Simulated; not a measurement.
# C2HF3Ti: a spread of methods and bases

Aim: run C2HF3Ti under a spread of inputs, and see what each costs and gives.

Program: an electronic-structure code, Gaussian basis. Level of theory: the settings change from run to run. These are calculated values, not measurements.

## 1. The molecule

The structure was relaxed beforehand with PBE0-D4 in a triple-zeta def2 set.

SMILES `C#[C][Ti]([F])([F])[F]`, 7 atoms, charge 0, spin multiplicity 1.

Atoms are counted from 1 here; the program's logs count them from 0.

Bond lengths: C1–C2 1.214 Å, C1–H7 1.067 Å, C2–Ti3 2.007 Å, Ti3–F4 1.739 Å, Ti3–F5 1.739 Å, Ti3–F6 1.739 Å. Angles: C2–C1–H7 179.9°, C1–C2–Ti3 179.9°, C2–Ti3–F4 108.5°, C2–Ti3–F5 108.5°, C2–Ti3–F6 108.5°, F4–Ti3–F5 110.4°, F4–Ti3–F6 110.4°, F5–Ti3–F6 110.4°.

Coordinates:

```xyz
7

C     0.0301   -1.5415    1.4268
C     0.0186   -0.6554    0.5978
Ti   -0.0027    0.8100   -0.7732
F    -1.2383    0.4540   -1.9437
F     1.5570    0.8728   -1.5393
F    -0.3443    2.3137    0.0305
H     0.0409   -2.3217    2.1553
```

## 2. HF/ANO-RCC-VTZP

This run has charge +1, multiplicity 2, atoms shaken by 0.15 Å, a grid of angular degree 23, high accuracy.

Contents of in.yaml:

```yaml
crystal:
  periodic: [false, false, false]
  atoms:
    - {symbol: C, position_ang: [-0.053257, -1.545930, 1.072534]}
    - {symbol: C, position_ang: [-0.067050, -0.564203, 0.736838]}
    - {symbol: Ti, position_ang: [-0.158320, 0.705288, -0.959997]}
    - {symbol: F, position_ang: [-0.977749, 0.421721, -1.730556]}
    - {symbol: F, position_ang: [1.698456, 0.936687, -1.607884]}
    - {symbol: F, position_ang: [-0.364399, 2.188371, 0.036611]}
    - {symbol: H, position_ang: [0.126681, -2.344616, 2.136589]}
basis:
  gaussian: {orbitals: ANO-RCC-VTZP, final_grid: {core_spheres: 8, valence_spheres: 7, degree: 23}}
total_charge: 1
magnetization: {spin_polarized: true, initial_magnetization: 1}
hamiltonian: {xc: {name: HF}}
accuracy: high
```

The run is started by

```bash
> dft run in.yaml --threads 4 --pin off --events-out ev --progress --plain --max-ram 10444MiB
```

Output (excerpt; [...] marks lines left out):

```text
Functional definition: HF
  name "HF"
  cite "Fock, Z. Phys. 61, 126 (1930) doi:10.1007/BF01340294"
  parent pbe
[...]
4250 factors; integrals over basis functions are off by at most 3.7e-9 eV
[...]
mean field -33385.88824341 eV, -1226.9087631776 hartree, gradient 1.9e-8 eV, S^2 0.793411; 5 other end points of the search recorded, 0 dependent functions left out
reference -33385.88824341 eV, -1226.9087631776 hartree; 31, 30 occupied and 192, 193 virtual orbitals, 4250 factors
Total energy: -33385.88824341 eV, -1226.9087631776 hartree
Relativity: scalar
```

It took 2.4 min on 4 threads of Arm Neoverse V2, shared host; peak memory 2 GiB.

⟨S²⟩ 0.793.

## 3. RPA/def2-TZVP

Options: unrestricted orbitals.

Contents of in.yaml:

```yaml
crystal:
  periodic: [false, false, false]
  atoms:
    - {symbol: C, position_ang: [0.030069, -1.541550, 1.426817]}
    - {symbol: C, position_ang: [0.018575, -0.655408, 0.597779]}
    - {symbol: Ti, position_ang: [-0.002710, 0.810019, -0.773153]}
    - {symbol: F, position_ang: [-1.238337, 0.453982, -1.943703]}
    - {symbol: F, position_ang: [1.557044, 0.872805, -1.539262]}
    - {symbol: F, position_ang: [-0.344281, 2.313749, 0.030529]}
    - {symbol: H, position_ang: [0.040937, -2.321697, 2.155292]}
basis:
  gaussian: {orbitals: def2-TZVP}
magnetization: {spin_polarized: true, initial_magnetization: 0}
hamiltonian: {xc: {name: HSE06}}
correlation: {method: rpa}
```

The command is unchanged.

Output (excerpt; [...] marks lines left out):

```text
Functional definition: HSE06
  name "HSE06"
  cite "Heyd, Scuseria & Ernzerhof, J. Chem. Phys. 118, 8207 (2003) doi:10.1063/1.1564060"
  cite "Krukau, Vydrov, Izmaylov & Scuseria, J. Chem. Phys. 125, 224106 (2006) doi:10.1063/1.2404663"
  cite "Heyd & Scuseria, J. Chem. Phys. 120, 7274 (2004) doi:10.1063/1.1668634"
  cite "Ernzerhof & Perdew, J. Chem. Phys. 109, 3313 (1998) doi:10.1063/1.476928"
  cite "Perdew, Burke & Ernzerhof, Phys. Rev. Lett. 77, 3865 (1996) doi:10.1103/PhysRevLett.77.3865"
  parent pbe
[...]
  # The whole range is PBE's own exchange, as in plane waves. The composition of these papers is wPBEh.
[...]
1469 factors; integrals over basis functions are off by at most 1.0e-3 eV
91 factors; integrals over basis functions are off by at most 3.4e-7 eV
[...]
mean field -33348.10088349 eV, -1225.5201033137 hartree, gradient 1.1e-6 eV, S^2 0.000000; 1 other end points of the search recorded, 0 dependent functions left out
10 core orbitals not correlated: weight in the atoms' cores, before any rotation towards them, 1.000 or more for the frozen orbitals, at most 0.000 for the correlated occupied ones
reference -33287.04940786 eV, -1223.2765029666 hartree; 21, 21 occupied and 175, 175 virtual orbitals, 1469 factors
Total energy: -33341.65826517 eV, -1225.2833414574 hartree
```

Wall time 14 s (4 threads of Arm Neoverse V2, shared host); peak memory 0.96 GiB.

⟨S²⟩ 0.000.

## 4. wPBEh/cc-pVDZ

in.yaml, as its differences from that of step 3:

```diff
@@ -11,5 +11,4 @@
 basis:
-  gaussian: {orbitals: def2-TZVP}
-magnetization: {spin_polarized: true, initial_magnetization: 0}
-hamiltonian: {xc: {name: HSE06}}
-correlation: {method: rpa}
+  gaussian: {orbitals: cc-pVDZ}
+hamiltonian: {xc: {name: wPBEh}}
+output: {forces: true}
```

The command is unchanged.

Output (excerpt; [...] marks lines left out):

```text
Functional definition: wPBEh
  name "wPBEh"
  cite "Heyd, Scuseria & Ernzerhof, J. Chem. Phys. 118, 8207 (2003) doi:10.1063/1.1564060"
  cite "Krukau, Vydrov, Izmaylov & Scuseria, J. Chem. Phys. 125, 224106 (2006) doi:10.1063/1.2404663"
  cite "Heyd & Scuseria, J. Chem. Phys. 120, 7274 (2004) doi:10.1063/1.1668634"
  cite "Ernzerhof & Perdew, J. Chem. Phys. 109, 3313 (1998) doi:10.1063/1.476928"
  cite "Perdew, Burke & Ernzerhof, Phys. Rev. Lett. 77, 3865 (1996) doi:10.1103/PhysRevLett.77.3865"
  parent pbe
[...]
1150 factors; integrals over basis functions are off by at most 8.3e-4 eV
97 factors; integrals over basis functions are off by at most 1.4e-6 eV
[...]
mean field -33346.90019700 eV, -1225.4759788991 hartree, gradient 1.1e-5 eV, S^2 0.000000; 0 other end points of the search recorded, 0 dependent functions left out
[...]
reference -33346.90027644 eV, -1225.4759818182 hartree; 31, 31 occupied and 87, 87 virtual orbitals, 1150 factors
Total energy: -33346.90027644 eV, -1225.4759818182 hartree
Atom 0 at     0.030069    -1.541550     1.426817 Å, force     0.012108    -0.740751     0.689206 eV/Å
Atom 1 at     0.018575    -0.655408     0.597779 Å, force    -0.016980     1.126597    -1.052323 eV/Å
Atom 2 at    -0.002710     0.810019    -0.773153 Å, force     0.002305    -0.126910     0.118200 eV/Å
Atom 3 at    -1.238337     0.453982    -1.943703 Å, force     0.009270    -0.002867     0.014836 eV/Å
Atom 4 at     1.557044     0.872805    -1.539262 Å, force    -0.011690    -0.006007     0.011733 eV/Å
Atom 5 at    -0.344281     2.313749     0.030529 Å, force     0.002798    -0.017577    -0.001114 eV/Å
Atom 6 at     0.040937    -2.321697     2.155292 Å, force     0.002189    -0.232484     0.219462 eV/Å
Dipole moment:     0.003934    -0.291580     0.272671 e Å
```

It took 2.6 s on 4 threads of Arm Neoverse V2, shared host.

Largest force 1.542 eV/Å, dipole 1.92 D.

## 5. HSE06/def2-SVP

Set apart from the defaults: charge -1, multiplicity 2, finite nuclei, D3(BJ) with three-body dispersion.

in.yaml, as its differences from that of step 4:

```diff
@@ -11,4 +11,5 @@
 basis:
-  gaussian: {orbitals: cc-pVDZ}
-hamiltonian: {xc: {name: wPBEh}}
-output: {forces: true}
+  gaussian: {orbitals: def2-SVP, nuclear_model: gaussian}
+total_charge: -1
+magnetization: {spin_polarized: true, initial_magnetization: 1}
+hamiltonian: {xc: {name: HSE06}, dispersion: d3bjatm}
```

The command is unchanged.

Output (excerpt; [...] marks lines left out):

```text
Functional definition: HSE06
  name "HSE06"
  cite "Heyd, Scuseria & Ernzerhof, J. Chem. Phys. 118, 8207 (2003) doi:10.1063/1.1564060"
  cite "Krukau, Vydrov, Izmaylov & Scuseria, J. Chem. Phys. 125, 224106 (2006) doi:10.1063/1.2404663"
  cite "Heyd & Scuseria, J. Chem. Phys. 120, 7274 (2004) doi:10.1063/1.1668634"
  cite "Ernzerhof & Perdew, J. Chem. Phys. 109, 3313 (1998) doi:10.1063/1.476928"
  cite "Perdew, Burke & Ernzerhof, Phys. Rev. Lett. 77, 3865 (1996) doi:10.1103/PhysRevLett.77.3865"
  parent pbe
[...]
  # The whole range is PBE's own exchange, as in plane waves. The composition of these papers is wPBEh.
[...]
1071 factors; integrals over basis functions are off by at most 1.3e-3 eV
82 factors; integrals over basis functions are off by at most 7.1e-7 eV
[...]
mean field -33333.54612688 eV, -1224.9852258739 hartree, gradient 2.8e-6 eV, S^2 0.754845; 8 other end points of the search recorded, 0 dependent functions left out
reference -33333.54622119 eV, -1224.9852293395 hartree; 32, 31 occupied and 74, 75 virtual orbitals, 1071 factors
Total energy: -33333.64544610 eV, -1224.9888757879 hartree
```

Wall time 14 s (4 threads of Arm Neoverse V2, shared host).

⟨S²⟩ 0.755.

## 6. B97/def2-TZVP

This run has multiplicity 3, atoms shaken by 0.08 Å, a point charge of -1.00 e beside it.

Contents of in.yaml:

```yaml
crystal:
  periodic: [false, false, false]
  atoms:
    - {symbol: C, position_ang: [0.041775, -1.503332, 1.543159]}
    - {symbol: C, position_ang: [-0.061796, -0.598230, 0.410205]}
    - {symbol: Ti, position_ang: [-0.006145, 0.734245, -0.710376]}
    - {symbol: F, position_ang: [-1.278626, 0.532927, -1.884504]}
    - {symbol: F, position_ang: [1.547502, 0.880027, -1.639717]}
    - {symbol: F, position_ang: [-0.312753, 2.169106, 0.156802]}
    - {symbol: H, position_ang: [0.025007, -2.292606, 2.184231]}
basis:
  gaussian: {orbitals: def2-TZVP, point_charges: [{charge: -1.00, position_ang: [5.521, 0.073, -0.064]}]}
magnetization: {spin_polarized: true, initial_magnetization: 2}
hamiltonian: {xc: {name: B97}}
output: {forces: true}
```

The command is unchanged.

Output (excerpt; [...] marks lines left out):

```text
Functional definition: B97
  name "B97"
  cite "Becke, J. Chem. Phys. 107, 8554 (1997) doi:10.1063/1.475007"
[...]
      + integral(e_c_pw_opposite_spin*poly(b97_u_opposite, cos0, cos1, cos2))
1335 factors; their error is unknown
[...]
mean field -33353.50906567 eV, -1225.7188503431 hartree, gradient 3.6e-8 eV, S^2 2.010407; 6 other end points of the search recorded, 0 dependent functions left out
[...]
reference -33353.50910326 eV, -1225.7188517242 hartree; 32, 30 occupied and 174, 176 virtual orbitals, 1335 factors
Total energy: -33353.50910326 eV, -1225.7188517242 hartree
Atom 0 at     0.041775    -1.503332     1.543159 Å, force    -0.031758     5.522799    -5.319761 eV/Å
Atom 1 at    -0.061796    -0.598230     0.410205 Å, force     0.128171    -9.122371     8.996488 eV/Å
Atom 2 at    -0.006145     0.734245    -0.710376 Å, force     3.137397     4.442790    -6.446555 eV/Å
Atom 3 at    -1.278626     0.532927    -1.884504 Å, force    -1.267548    -0.299930    -0.824050 eV/Å
Atom 4 at     1.547502     0.880027    -1.639717 Å, force    -1.129463    -0.277544     0.716988 eV/Å
Atom 5 at    -0.312753     2.169106     0.156802 Å, force    -0.615432     1.998388     1.447290 eV/Å
Atom 6 at     0.025007    -2.292606     2.184231 Å, force    -0.222114    -2.216832     1.352069 eV/Å
Dipole moment:     0.143689    -0.726543     0.747734 e Å
```

Wall time 57 s (4 threads of Arm Neoverse V2, shared host); peak memory 1.2 GiB.

Largest force 12.813 eV/Å, dipole 5.06 D, ⟨S²⟩ 2.010.

## 7. wB97/cc-pVTZ-DK

Options: finite nuclei, high accuracy.

Contents of in.yaml:

```yaml
crystal:
  periodic: [false, false, false]
  atoms:
    - {symbol: C, position_ang: [0.030069, -1.541550, 1.426817]}
    - {symbol: C, position_ang: [0.018575, -0.655408, 0.597779]}
    - {symbol: Ti, position_ang: [-0.002710, 0.810019, -0.773153]}
    - {symbol: F, position_ang: [-1.238337, 0.453982, -1.943703]}
    - {symbol: F, position_ang: [1.557044, 0.872805, -1.539262]}
    - {symbol: F, position_ang: [-0.344281, 2.313749, 0.030529]}
    - {symbol: H, position_ang: [0.040937, -2.321697, 2.155292]}
basis:
  gaussian: {orbitals: cc-pVTZ-DK, nuclear_model: gaussian}
hamiltonian: {xc: {name: wB97}}
accuracy: high
output: {forces: true}
```

The command is unchanged.

Output (excerpt; [...] marks lines left out):

```text
Functional definition: wB97
  name "wB97"
  cite "Chai & Head-Gordon, J. Chem. Phys. 128, 084106 (2008) doi:10.1063/1.2834918"
  cite "Becke, J. Chem. Phys. 107, 8554 (1997) doi:10.1063/1.475007"
[...]
  # The coefficients of nought are those of the uniform gas.
[...]
      + integral(e_c_pw_opposite_spin*poly(b97_u_opposite, 1, cos1, cos2, cos3, cos4))
3949 factors; integrals over basis functions are off by at most 1.6e-8 eV
745 factors; integrals over basis functions are off by at most 2.0e-9 eV
[...]
mean field -33490.43319778 eV, -1230.7507193874 hartree, gradient 9.4e-8 eV, S^2 0.000000; 0 other end points of the search recorded, 0 dependent functions left out
[...]
reference -33490.43319598 eV, -1230.7507193211 hartree; 31, 31 occupied and 201, 201 virtual orbitals, 3949 factors
Total energy: -33490.43319598 eV, -1230.7507193211 hartree
Relativity: scalar
Atom 0 at     0.030069    -1.541550     1.426817 Å, force    -0.002331     0.370838    -0.351173 eV/Å
Atom 1 at     0.018575    -0.655408     0.597779 Å, force     0.004486    -0.475749     0.446713 eV/Å
Atom 2 at    -0.002710     0.810019    -0.773153 Å, force    -0.000028     0.039244    -0.037189 eV/Å
Atom 3 at    -1.238337     0.453982    -1.943703 Å, force    -0.076961    -0.016603    -0.076969 eV/Å
Atom 4 at     1.557044     0.872805    -1.539262 Å, force     0.096670     0.009539    -0.051969 eV/Å
Atom 5 at    -0.344281     2.313749     0.030529 Å, force    -0.021141     0.098218     0.044391 eV/Å
Atom 6 at     0.040937    -2.321697     2.155292 Å, force    -0.000694    -0.025488     0.026195 eV/Å
Dipole moment:     0.002932    -0.220161     0.205838 e Å
```

Run time: 31 s. Hardware: 4 threads of Arm Neoverse V2, shared host; peak memory 1.9 GiB.

Largest force 0.653 eV/Å, dipole 1.45 D.

## 8. wPBEh/STO-3G

Set apart from the defaults: coordinates scaled by 1.05.

Contents of in.yaml:

```yaml
crystal:
  periodic: [false, false, false]
  atoms:
    - {symbol: C, position_ang: [0.031573, -1.618627, 1.498158]}
    - {symbol: C, position_ang: [0.019503, -0.688179, 0.627668]}
    - {symbol: Ti, position_ang: [-0.002845, 0.850520, -0.811810]}
    - {symbol: F, position_ang: [-1.300253, 0.476681, -2.040889]}
    - {symbol: F, position_ang: [1.634897, 0.916445, -1.616225]}
    - {symbol: F, position_ang: [-0.361495, 2.429437, 0.032055]}
    - {symbol: H, position_ang: [0.042984, -2.437782, 2.263056]}
basis:
  gaussian: {orbitals: STO-3G}
hamiltonian: {xc: {name: wPBEh}}
output: {forces: true}
```

The command is unchanged.

Output (excerpt; [...] marks lines left out):

```text
Functional definition: wPBEh
  name "wPBEh"
  cite "Heyd, Scuseria & Ernzerhof, J. Chem. Phys. 118, 8207 (2003) doi:10.1063/1.1564060"
  cite "Krukau, Vydrov, Izmaylov & Scuseria, J. Chem. Phys. 125, 224106 (2006) doi:10.1063/1.2404663"
  cite "Heyd & Scuseria, J. Chem. Phys. 120, 7274 (2004) doi:10.1063/1.1668634"
  cite "Ernzerhof & Perdew, J. Chem. Phys. 109, 3313 (1998) doi:10.1063/1.476928"
  cite "Perdew, Burke & Ernzerhof, Phys. Rev. Lett. 77, 3865 (1996) doi:10.1103/PhysRevLett.77.3865"
  parent pbe
[...]
608 factors; integrals over basis functions are off by at most 1.6e-4 eV
76 factors; integrals over basis functions are off by at most 1.9e-7 eV
[...]
mean field -32968.60295629 eV, -1211.5738117219 hartree, gradient 7.3e-5 eV, S^2 0.000000; 0 other end points of the search recorded, 0 dependent functions left out
[...]
reference -32968.60297956 eV, -1211.5738125772 hartree; 31, 31 occupied and 13, 13 virtual orbitals, 608 factors
Total energy: -32968.60297956 eV, -1211.5738125772 hartree
Atom 0 at     0.031573    -1.618627     1.498158 Å, force    -0.038361     3.176644    -2.977254 eV/Å
Atom 1 at     0.019503    -0.688179     0.627668 Å, force     0.035602    -3.027785     2.833653 eV/Å
Atom 2 at    -0.002845     0.850520    -0.811810 Å, force    -0.026153     1.868236    -1.749772 eV/Å
Atom 3 at    -1.300253     0.476681    -2.040889 Å, force     3.400708     1.042863     3.164856 eV/Å
Atom 4 at     1.634897     0.916445    -1.616225 Å, force    -4.295091    -0.109996     2.051233 eV/Å
Atom 5 at    -0.361495     2.429437     0.032055 Å, force     0.939612    -4.077790    -2.271577 eV/Å
Atom 6 at     0.042984    -2.437782     2.263056 Å, force    -0.016318     1.127828    -1.051139 eV/Å
Dipole moment:    -0.001755     0.111464    -0.104360 e Å
```

It took 0.7 s on 4 threads of Arm Neoverse V2, shared host.

Largest force 4.761 eV/Å, dipole 0.73 D.

## 9. r2SCAN/cc-pVTZ-DK

This run has unrestricted orbitals, coordinates scaled by 1.25, D4 dispersion.

Contents of in.yaml:

```yaml
crystal:
  periodic: [false, false, false]
  atoms:
    - {symbol: C, position_ang: [0.037587, -1.926937, 1.783521]}
    - {symbol: C, position_ang: [0.023218, -0.819260, 0.747224]}
    - {symbol: Ti, position_ang: [-0.003387, 1.012524, -0.966441]}
    - {symbol: F, position_ang: [-1.547921, 0.567477, -2.429629]}
    - {symbol: F, position_ang: [1.946305, 1.091006, -1.924077]}
    - {symbol: F, position_ang: [-0.430351, 2.892186, 0.038161]}
    - {symbol: H, position_ang: [0.051171, -2.902122, 2.694115]}
basis:
  gaussian: {orbitals: cc-pVTZ-DK}
magnetization: {spin_polarized: true, initial_magnetization: 0}
hamiltonian: {xc: {name: r2SCAN}, dispersion: d4}
output: {forces: true}
```

Same command.

Output (excerpt; [...] marks lines left out):

```text
Functional definition: r2SCAN
  name "r2SCAN"
  cite "Furness, Kaplan, Ning, Perdew & Sun, J. Phys. Chem. Lett. 11, 8208 (2020) doi:10.1021/acs.jpclett.0c02405"
  cite "Furness, Kaplan, Ning, Perdew & Sun, J. Phys. Chem. Lett. 11, 9248 (2020) doi:10.1021/acs.jpclett.0c03077"
  parent r2scan
[...]
1318 factors; their error is unknown
[...]
mean field -33477.42257427 eV, -1230.2725877923 hartree, gradient 2.9e-8 eV, S^2 0.361638; 11 other end points of the search recorded, 0 dependent functions left out
[...]
reference -33477.42261136 eV, -1230.2725891554 hartree; 31, 31 occupied and 201, 201 virtual orbitals, 1318 factors
Total energy: -33477.45235885 eV, -1230.2736823555 hartree
Relativity: scalar
Atom 0 at     0.037587    -1.926937     1.783521 Å, force    -0.055681     4.444597    -4.163917 eV/Å
Atom 1 at     0.023218    -0.819260     0.747224 Å, force     0.069211    -5.534720     5.177148 eV/Å
Atom 2 at    -0.003387     1.012524    -0.966441 Å, force    -0.015262     1.051410    -0.982843 eV/Å
Atom 3 at    -1.547921     0.567477    -2.429629 Å, force     3.407524     0.937963     3.267963 eV/Å
Atom 4 at     1.946305     1.091006    -1.924077 Å, force    -4.299908    -0.216947     2.152863 eV/Å
Atom 5 at    -0.430351     2.892186     0.038161 Å, force     0.942459    -4.190312    -2.175510 eV/Å
Atom 6 at     0.051171    -2.902122     2.694115 Å, force    -0.048343     3.508009    -3.275705 eV/Å
Dipole moment:     0.011434    -0.818964     0.766179 e Å
```

Wall time 85 s (4 threads of Arm Neoverse V2, shared host); peak memory 0.86 GiB.

Largest force 7.579 eV/Å, dipole 5.39 D, ⟨S²⟩ 0.362. The spin excess of 0.36 shows a contaminated determinant.

## 10. The runs in one table

```
            level  charge  multiplicity              geometry  functions  energy (eV)     time
  HF/ANO-RCC-VTZP       1             2                shaken        223   -33385.888  2.4 min
    RPA/def2-TZVP       0             1               relaxed        206   -33341.658     14 s
    wPBEh/cc-pVDZ       0             1               relaxed        118   -33346.900    2.6 s
   HSE06/def2-SVP      -1             2               relaxed        106   -33333.645     14 s
    B97/def2-TZVP       0             3  shaken, point charge        206   -33353.509     57 s
  wB97/cc-pVTZ-DK       0             1               relaxed        232   -33490.433     31 s
     wPBEh/STO-3G       0             1                scaled         44   -32968.603    0.7 s
r2SCAN/cc-pVTZ-DK       0             1                scaled        232   -33477.452     85 s
```

## 11. Summary of results

```
                                         quantity                     value
                                             runs                         8
                                         quickest       wPBEh/STO-3G, 0.7 s
                                          slowest  HF/ANO-RCC-VTZP, 2.4 min
spread of total energies, same state and geometry                  148.8 eV
                  dipole, same state and geometry            1.45 to 1.92 D
```

**Reading.** Run time spans a factor of 204, from wPBEh/STO-3G to HF/ANO-RCC-VTZP. The jobs differ in tasks and options as well as level. The totals spread over 149 eV; they can't be compared across methods or bases. Some of these runs are scalar-relativistic and others not, which shifts the totals of all-electron atoms past neon by eV; core potentials, where a basis has them, take the core out of the total altogether. At the PBE0-D4/def2-TZVP geometry and in the same state, runs without warnings or point charges leave forces up to 1.54 eV/Å (wPBEh/cc-pVDZ), against 7.6 eV/Å where the atoms were moved.
